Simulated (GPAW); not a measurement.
Runs of GPAW 26.7.0 on SnTe3. Symmetry: Fm-3m, No. 225, cubic system. Conventional cell: a = 7.722 Å, b = 7.722 Å, c = 7.722 Å, α = 90.00°, β = 90.00°, γ = 90.00°. Around Te (site symmetry m-3m) lie 8 Te at 3.34 Å. Te (site symmetry -43m) has 4 Te at 3.34 Å and 4 Sn at 3.34 Å as nearest neighbours. Sn (site symmetry m-3m) is surrounded by 8 Te at 3.34 Å. The cell comes from a database or a generator and needn't be the stable form of this composition.

```csv
level,gap on the mesh (eV),pressure (GPa),relaxed volume (Å³/atom)
PBEsol+D3,none,0.0,(a)
PBEsol,none,0.0,26.96
PBEsol+D3(BJ),none,0.0,25.57
PBEsol+D3(BJ)+ATM,none,0.0,25.73
PBEsol+D4,none,-0.1,(b)
```

Alike in all rows: task relaxation of cell and atoms; potentials or basis PAW data sets generated in the run's folder for this functional, pw; no spin polarisation; cell relaxed; k mesh 6 × 6 × 6; cutoff (eV) 600; smearing fermi-dirac 0.05 eV.

Question: Fill in the values left out.

Answer: (a) 26.46; (b) 26.14.

Caveats: the real-space grid changes only in steps as the cell moves; pairwise dispersion overbinds metals, which lowers pressure and volume (some runs).

A k mesh can miss the band edges, and the runs leave out spin-orbit coupling on Sn, Te.

A gap of «none» marks a metal or a gap under the smearing width.

Timing: 5 timed runs behind this (inputs of 4 atoms) took 2.1 to 3.9 min of wall time each (median 2.7 min), on one thread of Arm Neoverse V1. Of these: PBEsol cell relaxation, 2.1 min; PBEsol+D3 cell relaxation, 2.3 min; PBEsol+D3(BJ) cell relaxation, 2.7 min; PBEsol+D4 cell relaxation, 3.9 min. Each time covers all that its run computed. The hosts were shared with other jobs, which can slow a run.
